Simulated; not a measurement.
# CH2O on ZrC (111)

This session takes ZrC and sets out to adsorb CH2O from several starts and take the binding apart.

Method: DFT PBE+D3(BJ), scalar-relativistic, plane waves, PAW.

2 further runs of the same task are left out: 2 set aside as unsound or not needed.

## 1. Starting point

The structure is trigonal, space group P3m1 (No. 156). The conventional cell has a = 3.304 Å, b = 3.304 Å, c = 22.745 Å, α = 90.00°, β = 90.00°, γ = 120.00°. Around Zr (site symmetry 3m) lie 3 C at 2.34 Å. C (site symmetry 3m) is surrounded by 6 Zr at 2.34 Å. Zr (site symmetry 3m) has 6 C at 2.33 to 2.34 Å as nearest neighbours. Around C (site symmetry 3m) lie 6 Zr at 2.33 to 2.34 Å. Zr (site symmetry 3m) has 6 C at 2.23 to 2.34 Å as nearest neighbours. C (site symmetry 3m) has 3 Zr at 2.23 Å as nearest neighbours.

As a file:

```cif
data_structure
_symmetry_space_group_name_H-M 'P 1'
_symmetry_Int_Tables_number 1
_cell_length_a 6.6085
_cell_length_b 6.6085
_cell_length_c 22.7448
_cell_angle_alpha 90.000
_cell_angle_beta 90.000
_cell_angle_gamma 120.000
_cell_volume 860.25
loop_
_atom_site_label
_atom_site_type_symbol
_atom_site_fract_x
_atom_site_fract_y
_atom_site_fract_z
_atom_site_occupancy
Zr1 Zr 0.16667 0.33333 0.35173 1
Zr2 Zr 0.16667 0.83333 0.35173 1
Zr3 Zr 0.66667 0.33333 0.35173 1
Zr4 Zr 0.66667 0.83333 0.35173 1
C1 C 0.33333 0.16667 0.41104 1
C2 C 0.33333 0.66667 0.41104 1
C3 C 0.83333 0.16667 0.41104 1
C4 C 0.83333 0.66667 0.41104 1
Zr5 Zr 0.50000 0.50000 0.47035 1
Zr6 Zr 0.50000 0.00000 0.47035 1
Zr7 Zr 0.00000 0.50000 0.47035 1
Zr8 Zr 0.00000 0.00000 0.47035 1
C5 C 0.66667 0.33333 0.52939 1
C6 C 0.66667 0.83333 0.52939 1
C7 C 0.16667 0.33333 0.52939 1
C8 C 0.16667 0.83333 0.52939 1
Zr9 Zr 0.83333 0.66667 0.58924 1
Zr10 Zr 0.83333 0.16667 0.58924 1
Zr11 Zr 0.33333 0.66667 0.58924 1
Zr12 Zr 0.33333 0.16667 0.58924 1
C9 C 0.00000 0.50000 0.64035 1
C10 C 0.00000 0.00000 0.64035 1
C11 C 0.50000 0.50000 0.64035 1
C12 C 0.50000 0.00000 0.64035 1
```

Miller indices refer to the conventional cell of the relaxed bulk, Fm-3m (No. 225): a = 4.673 Å, b = 4.673 Å, c = 4.673 Å, α = 90.00°, β = 90.00°, γ = 90.00°.

This (111) slab, 6.7 Å thick as cut, with 16 Å of vacuum, in a 2×2 surface cell; its outer planes are C (top) and Zr (bottom), was relaxed beforehand with its lower half held: -53220.7280 eV, work function 6.84 eV (top face), 4.37 eV (bottom face), dipole along +c -0.517 e·Å per cell.

## 2. CH2O, flat, over a bridge (C-C) site

input.yaml

```yaml
crystal:
  lattice:
    - [6.6085416879, 0.0, 0.0]
    - [-3.3042708439, 5.7231649837, 0.0]
    - [0.0, 0.0, 24.7448146163]
  atoms:
    - { symbol: Zr, position: [0.1666666667, 0.3333333333, 0.323300058] }
    - { symbol: Zr, position: [0.1666666667, 0.8333333333, 0.323300058] }
    - { symbol: Zr, position: [0.6666666667, 0.3333333333, 0.323300058] }
    - { symbol: Zr, position: [0.6666666667, 0.8333333333, 0.323300058] }
    - { symbol: C, position: [0.3333333333, 0.1666666667, 0.3778150319] }
    - { symbol: C, position: [0.3333333333, 0.6666666667, 0.3778150319] }
    - { symbol: C, position: [0.8333333333, 0.1666666667, 0.3778150319] }
    - { symbol: C, position: [0.8333333333, 0.6666666667, 0.3778150319] }
    - { symbol: Zr, position: [0.5, 0.5, 0.4323300058] }
    - { symbol: Zr, position: [0.5, 0.0, 0.4323300058] }
    - { symbol: Zr, position: [0.0, 0.5, 0.4323300058] }
    - { symbol: Zr, position: [0.0, 0.0, 0.4323300058] }
    - { symbol: C, position: [0.6666666667, 0.3333333333, 0.4866031281] }
    - { symbol: C, position: [0.6666666667, 0.8333333333, 0.4866031281] }
    - { symbol: C, position: [0.1666666667, 0.3333333333, 0.4866031281] }
    - { symbol: C, position: [0.1666666667, 0.8333333333, 0.4866031281] }
    - { symbol: Zr, position: [0.8333333333, 0.6666666667, 0.5416107044] }
    - { symbol: Zr, position: [0.8333333333, 0.1666666667, 0.5416107044] }
    - { symbol: Zr, position: [0.3333333333, 0.6666666667, 0.5416107044] }
    - { symbol: Zr, position: [0.3333333333, 0.1666666667, 0.5416107044] }
    - { symbol: C, position: [0.0, 0.5, 0.5885963885] }
    - { symbol: C, position: [0.0, 0.0, 0.5885963885] }
    - { symbol: C, position: [0.5, 0.5, 0.5885963885] }
    - { symbol: C, position: [0.5, 0.0, 0.5885963885] }
    - { symbol: C, position: [0.25, 0.75, 0.6746750289] }
    - { symbol: O, position: [0.4622347378, 0.8725014994, 0.6746750289] }
    - { symbol: H, position: [0.1410669898, 0.8297955581, 0.6746750289] }
    - { symbol: H, position: [0.1701990147, 0.5612685143, 0.6746750289] }
basis:
  ecutwfc: 420
kpoints:
  mp_grid: { grid: [3, 3, 1] }
hamiltonian:
  xc: pbe
  dispersion: d3bj
scf:
  occupations: { method: gaussian, width: 0.1 }
output:
  forces: true
  eigenvalues: true
  write_density: true
  write_potential: true
  elf: true
  volumetric_format: npy
relax:
  adjacent_minimum: "off"
  f_tol: 0.04
  max_steps: 100
  constraints: [{ sites: [0, 1, 2, 3, 4, 5, 6, 7, 8, 9, 10, 11] }]
efield:
  axis: 3
  dipole_correction: true
  ramp_width: 0.04
```

Launch:

```console
> dft run input.yaml --threads 4 --pin off --max-ram 10240MiB --backend cpu --events-out ev --progress --plain --runs-dir out
```

What it wrote:

```text
Warning: RAYON_NUM_THREADS=4 ignored (pool sized by the plan → 4); use --threads N
Engine: dft, aarch64-unknown-linux-gnu
Pseudopotentials: kind: paw
Pseudopotential: Zr, paw, valence charge 12, recommended cutoff 420 eV (normal), Zr.paw
Pseudopotential: C, paw, valence charge 4, recommended cutoff 420 eV (normal), C.paw
Pseudopotential: O, paw, valence charge 6, recommended cutoff 420 eV (normal), O.paw
Pseudopotential: H, paw, valence charge 1, recommended cutoff 420 eV (normal), H.paw
Functional definition: PBE
  parameter kappa = 0.804
  parameter beta = 0.06672455060314922
  exchange = pbe_x(kappa = kappa, mu = beta*pi^2/3)
  correlation = pbe_c(beta = beta)
Crystal: 28 atoms, lattice volume = 935.893 Å³
Basis set: ecut = 420 eV, 18227 PW (Γ), exchange–correlation on 90×90×360 points (8 copies of the dense FFT grid, shifted against one another)
Bands: 130, of which v1, the nominal top of the filled ones, is band 102 counted from 1 (101 counted from 0)
Symmetry: 1 space group operations
Space group: P1 (ITA 1), of the structure as read, at distance tolerance 9.8e-5 Å
k-points: 5 of 9 (time reversal used)
Non-local potential: Zr, projectors of the file, l = 0: 3, l = 1: 2, l = 2: 2, l = 3: 2
Non-local potential: C, projectors of the file, l = 0: 2, l = 1: 2, l = 2: 1
Non-local potential: O, projectors of the file, l = 0: 2, l = 1: 2, l = 2: 1
Non-local potential: H, projectors of the file, l = 0: 2, l = 1: 1
PAW form: soft (Blöchl's): semilocal exchange-correlation on the pseudo side does not see the compensation charge
PAW one-centre angular grid: Zr, 590 points (default); XC on 64 Gauss nodes
PAW one-centre angular grid: C, 110 points (default); XC on 64 Gauss nodes
PAW one-centre angular grid: O, 110 points (default); XC on 64 Gauss nodes
PAW one-centre angular grid: H, 110 points (default); XC on 64 Gauss nodes
Initial density: superposition of atomic densities (neutral atoms: chi_scale 0, normalization atom), corrected by the library's trained network
Initial wavefunctions: pseudopotential atomic-orbital guess
Functional: x = pbe(κ = 0.804, μ = 0.2195149727645171), c = pbe(β = 0.06672455060314922)
SCF iter   1: F=—  HF=-54070.014046 eV  |F-HF|=—  |Δ(HF+E_count)|=         —  Δρ=6.68e-3  dr2=6.44e0  ethr=1.77e-3  p=-0.199 e·Å  D=-3.84e-2 V/Å  ΔV_dip=0.95 eV  dr2_dipole=3.47e0  V_vac-E_F(+/−)=5.54/4.59 eV  ⟨swp⟩=6.8  Hψ=2886  notcnv=0  defer=16
efield: sawtooth ramp at fractional position 0.9790 (placed from the atoms, in the widest stretch of the axis that holds none; the zero of the levels goes with the place), width 0.0400; the density the first Hamiltonian is built on has a dipole p = -0.199 e·Å; the dipole correction subtracts the counter field D = -3.84e-2 V/Å, which shifts the + side's vacuum level by +0.95 eV against the − side's; the planar-averaged density in the ramp window peaks in size at 3.3e-5 e/Å³
preconditioner: auto → LDOS  [metal: Δε(μ)=0.009 eV  Ē_g=6.378 eV  σ=0.100 eV  W_gap=0.05  n_scr=148 (ndim 8)  ℏωp=12.5 eV  f_vac=0.546  D(μ)=30.95/eV (n_scr^D=252)  β→1.0]
SCF iter   2: F=—  HF=-54069.914015 eV  |F-HF|=—  |Δ(HF+E_count)|=   1.00e-1  Δρ=3.16e-3  dr2=1.24e-1  ethr=1.77e-3  p=-0.260 e·Å  D=-5.02e-2 V/Å  ΔV_dip=1.24 eV  dr2_dipole=1.00e-2  V_vac-E_F(+/−)=5.70/4.46 eV  ⟨swp⟩=2.0  Hψ=755  notcnv=0  defer=36
SCF iter   3: F=—  HF=-54069.913117 eV  |F-HF|=—  |Δ(HF+E_count)|=   8.97e-4  Δρ=1.72e-3  dr2=3.71e-2  ethr=6.05e-5  p=-0.283 e·Å  D=-5.47e-2 V/Å  ΔV_dip=1.35 eV  dr2_dipole=4.76e-3  V_vac-E_F(+/−)=5.77/4.42 eV  ⟨swp⟩=3.0  Hψ=841  notcnv=0  defer=50
SCF iter   4: F=—  HF=-54069.911542 eV  |F-HF|=—  |Δ(HF+E_count)|=   1.57e-3  Δρ=5.49e-4  dr2=6.00e-3  ethr=1.82e-5  p=-0.280 e·Å  D=-5.41e-2 V/Å  ΔV_dip=1.34 eV  dr2_dipole=7.74e-4  V_vac-E_F(+/−)=5.74/4.41 eV  ⟨swp⟩=2.0  Hψ=1008  notcnv=0  defer=45
[... 35 lines left out ...]
  E_aug_tail   = 0.000110  (compensation charges beyond the density's cutoff)
  E_efield     = 0.001973  (sawtooth field / dipole correction)
  E_vefield    = -5.675929  (∫n·V_field dr)
  E_ewald      = 70728.586894
  E_disp       = -7.371120  (pairwise vdW)
  E_smearing   = -0.059157  (= −TS)
  E_closure    = -0.000000  (closes the sum)
  Σ components = -54077.439240   (vs F -54077.439240, Δ=0.00e0)
--- Forces (eV/Å), atoms counted from 1 ---
  atom   1  Zr    -0.03960309     0.02216330     1.57886961
  atom   2  Zr    -0.00519776    -0.06248552     1.39393706
  atom   3  Zr     0.04676190     0.03855943     1.39245747
  atom   4  Zr    -0.00270929     0.00189591     1.65899567
  atom   5  C     -0.19188253     0.10495513    -1.34888527
  atom   6  C      0.19731205    -0.04183913    -1.59630136
  atom   7  C      0.13750320    -0.15460171    -1.58932827
  atom   8  C     -0.15472786     0.09180798    -1.41358065
  atom   9  Zr     0.23830837    -0.03016312    -0.30652464
  atom  10  Zr    -0.06903961     0.03690743     0.36584742
  atom  11  Zr    -0.30076450     0.17500583     0.16452748
  atom  12  Zr     0.14693310    -0.18786152    -0.30142803
  atom  13  C      0.00427495     0.00248896     0.00026845
  atom  14  C     -0.00042015     0.00086661    -0.00047860
  atom  15  C     -0.00514529    -0.00077529    -0.00277157
  atom  16  C      0.00108043    -0.00152073    -0.00061626
  atom  17  Zr    -0.00431994     0.00255939    -0.01283622
  atom  18  Zr     0.00553901     0.00905977    -0.00404302
  atom  19  Zr    -0.01396556    -0.00880993    -0.00086839
  atom  20  Zr    -0.00151108     0.00012689     0.00019866
  atom  21  C      0.00486485    -0.00176322    -0.00821597
  atom  22  C     -0.00427802    -0.00322319    -0.00060022
  atom  23  C      0.00794628     0.01127291    -0.00390288
  atom  24  C      0.00148885    -0.00004540    -0.01219381
  atom  25  C     -0.00536021     0.01049677     0.02131808
  atom  26  O      0.00477961    -0.00654444     0.01779756
  atom  27  H     -0.00276092    -0.01625969     0.00507670
  atom  28  H      0.00493385     0.00768751     0.00335573
  max |Σ_I F_I| component: 7.47e-5 eV/Å
--- Band table (eV; the first three rows and the last of 5) ---
[... 4 lines left out ...]
--- Relaxed structure (32 steps of the walk, 31 accepted, 0 SCFs on fresh bases) ---
  F+E_penalty+E_count = -54077.43924023 eV   max|allowed force component| = 2.132e-2 eV/Å
  atoms:
    - { symbol: Zr, position: [0.1666666667, 0.3333333332999999, 0.32330005799999995] }
    - { symbol: Zr, position: [0.1666666667, 0.8333333332999999, 0.32330005799999995] }
    - { symbol: Zr, position: [0.6666666667, 0.3333333332999999, 0.32330005799999995] }
    - { symbol: Zr, position: [0.6666666667, 0.8333333332999999, 0.32330005799999995] }
    - { symbol: C, position: [0.3333333332999999, 0.1666666667, 0.3778150319] }
    - { symbol: C, position: [0.3333333332999999, 0.6666666666999999, 0.3778150319] }
    - { symbol: C, position: [0.8333333333000001, 0.1666666667, 0.3778150319] }
    - { symbol: C, position: [0.8333333333, 0.6666666666999999, 0.3778150319] }
    - { symbol: Zr, position: [0.5, 0.49999999999999994, 0.4323300057999999] }
    - { symbol: Zr, position: [0.5, 0.0, 0.4323300057999999] }
    - { symbol: Zr, position: [-2.7755575615628914e-17, 0.49999999999999994, 0.4323300057999999] }
    - { symbol: Zr, position: [0.0, 0.0, 0.4323300057999999] }
    - { symbol: C, position: [0.6711528854871119, 0.33312588941160415, 0.4870801924320481] }
    - { symbol: C, position: [0.6654250308126417, 0.8340059905379122, 0.48811140006044335] }
    - { symbol: C, position: [0.16306414717248988, 0.337196553657716, 0.4868267246116158] }
    - { symbol: C, position: [0.16659627085739984, 0.8286169746005503, 0.4871387376335112] }
    - { symbol: Zr, position: [0.8319232013344131, 0.6677809143945804, 0.5442932869397256] }
    - { symbol: Zr, position: [0.8438561526380604, 0.16616397272035371, 0.5389193333968754] }
    - { symbol: Zr, position: [0.33401253649878326, 0.6562537775579872, 0.5389158416089386] }
    - { symbol: Zr, position: [0.32908562174461603, 0.17100994753153256, 0.5405529992567873] }
    - { symbol: C, position: [0.002943583857571458, 0.49469701447646064, 0.597719900793139] }
    - { symbol: C, position: [0.006290384002603761, 0.012804240853915105, 0.5865050287290886] }
    - { symbol: C, position: [0.48621168808055315, 0.49337099806942947, 0.5866531443886769] }
    - { symbol: C, position: [0.4547214735061415, 0.05067174489393699, 0.6152629637007497] }
    - { symbol: C, position: [-0.04857579923217703, 0.5507170301815928, 0.6458863159154743] }
    - { symbol: O, position: [0.4885304247472406, 1.0176241029417075, 0.659297837062005] }
    - { symbol: H, position: [0.06928141657054182, 0.7130892843518217, 0.6673616713317735] }
    - { symbol: H, position: [-0.20932161010204597, 0.4347608816853994, 0.6681427354222065] }
```

Run time: 16 min. Hardware: 4 threads of Arm Neoverse V1, shared host; peak memory 2.8 GiB.

Step by step:

```csv
step,E - E(step 1) (eV/cell),largest force component (eV/Å)
1,0.0000,0.9070
2,-0.1210,0.8720
3,-0.1914,1.0385
4,-0.3634,1.5739
5,-0.7586,1.7588
6,-1.6495,2.5925
7,-2.5402,3.4803
8,-3.6705,2.6682
9,-4.6273,2.4378
10,-4.9595,3.9749
11,-5.7884,2.8195
12,-6.3403,2.0561
13,-6.6289,1.7305
14,-6.7884,2.9124
15,-6.9425,1.5765
16,-7.1060,1.0443
17,-7.2045,0.8300
18,-7.2548,0.7443
19,-7.3462,0.3318
20,-7.3909,0.6646
21,-7.4266,0.9234
22,-7.4369,0.9043
23,-7.4884,0.3171
24,-7.4811,0.8112
25,-7.5039,0.0951
26,-7.5124,0.0703
27,-7.5214,0.0950
28,-7.5254,0.2670
29,-7.5266,0.1887
30,-7.5268,0.1760
31,-7.5274,0.0531
32,-7.5278,0.0213
```

Step 1 is the start. Step 24 was tried and not accepted.

A dipole layer in the vacuum cancels the field that periodic copies would set up if the slab's two faces differ.

Atoms 1, 2, 3, 4, 5, 6, 7, 8, 9, 10, 11, 12, counted from 1, stay fixed.

This gives work function 5.09 eV (top face), 4.41 eV (bottom face); dipole along +c -0.143 e·Å per cell.

Plane-averaged electrostatic potential energy of an electron across the slab, counted from the Fermi level:

z (Å), V (eV) and a bar:
```
     2.20       4.41 #############################
     2.47       4.41 #############################
     3.02       4.40 #############################
     3.30       4.40 #############################
     3.85       4.40 #############################
     4.12       4.39 #############################
     4.67       4.35 #############################
     4.95       4.30 #############################
     5.50       4.07 #############################
     5.77       3.81 ############################
     6.32       2.62 ###########################
     6.60       1.42 #########################
     7.15      -3.81 ##################
     7.42      -9.27 ###########
     7.97     -17.15 
     8.25     -15.18 ###
     8.80      -6.04 ###############
     9.07      -6.48 ##############
     9.62      -6.49 ##############
     9.90      -5.97 ###############
    10.45     -14.79 ###
    10.72     -16.56 #
    11.27      -8.84 ###########
    11.55      -5.54 ################
    12.10      -7.53 #############
    12.37      -6.38 ###############
    12.92     -11.12 ########
    13.20     -15.44 ##
    13.75     -13.04 ######
    14.02      -8.37 ############
    14.57      -4.90 #################
    14.85      -3.30 ###################
    15.40       0.86 ########################
    15.67       1.46 #########################
    16.22       0.59 ########################
    16.50       1.12 #########################
    17.05       4.47 #############################
    17.32       4.87 ##############################
    17.87       5.06 ##############################
    18.15       5.08 ##############################
    18.70       5.09 ##############################
    18.97       5.09 ##############################
    19.52       5.09 ##############################
    19.80       5.09 ##############################
    20.35       5.09 ##############################
    20.62       5.09 ##############################
    21.17       5.09 ##############################
    21.45       5.09 ##############################
    22.00       5.09 ##############################
    22.27       5.09 ##############################
```

Density in a lattice plane of the grid's cell (edges 6.61 and 24.74 Å, at 0.000 of the third edge), which holds Zr and C and O.

Values in e/Å³, 12 rows by 6 columns:
```
0.00 0.00 0.00 0.00 0.00 0.00
0.00 0.00 0.00 0.00 0.00 0.00
0.00 0.00 0.00 0.00 0.00 0.00
0.01 0.01 0.27 6.52 0.07 0.00
1.60 0.33 0.33 0.39 0.07 0.32
0.13 0.30 0.30 0.13 0.34 0.34
3.93 0.34 0.34 3.93 0.34 0.34
0.13 0.36 0.36 0.13 0.35 0.36
0.03 0.03 0.03 0.03 0.03 0.03
0.00 0.00 0.00 0.00 0.00 0.00
0.00 0.00 0.00 0.00 0.00 0.00
0.00 0.00 0.00 0.00 0.00 0.00
```
Columns run along the first of these edges and rows up along the second, over one cell in 6 and 12 even steps from the bottom left corner. Atoms in the plane (fractional): Zr at (0.50, 0.43), Zr at (0.00, 0.43), C at (0.01, 0.59), O at (0.49, 0.66).

ELF in the same plane.

Values, 12 rows by 6 columns:
```
0.00 0.00 0.00 0.00 0.00 0.00
0.00 0.00 0.00 0.00 0.00 0.00
0.00 0.00 0.00 0.01 0.00 0.00
0.07 0.00 0.56 0.68 0.42 0.01
0.07 0.57 0.57 0.87 0.05 0.61
0.17 0.42 0.48 0.19 0.49 0.42
0.58 0.16 0.16 0.58 0.17 0.17
0.36 0.17 0.18 0.38 0.17 0.18
0.77 0.38 0.37 0.76 0.34 0.36
0.03 0.02 0.02 0.03 0.02 0.02
0.00 0.00 0.00 0.00 0.00 0.00
0.00 0.00 0.00 0.00 0.00 0.00
```
Columns run along the first of these edges and rows up along the second, over one cell in 6 and 12 even steps from the bottom left corner. Atoms in the plane (fractional): Zr at (0.50, 0.43), Zr at (0.00, 0.43), C at (0.01, 0.59), O at (0.49, 0.66).

Both are smooth fields of the valence electrons: close to the nuclei they are not physical.

Outside the cores ELF peaks at 1.00 at H; 0.94 beside C, off the lines to its neighbours, 0.7 Å from C; 0.94 in the shell around C, 0.7 Å from C.

[end of part 1 of 4]
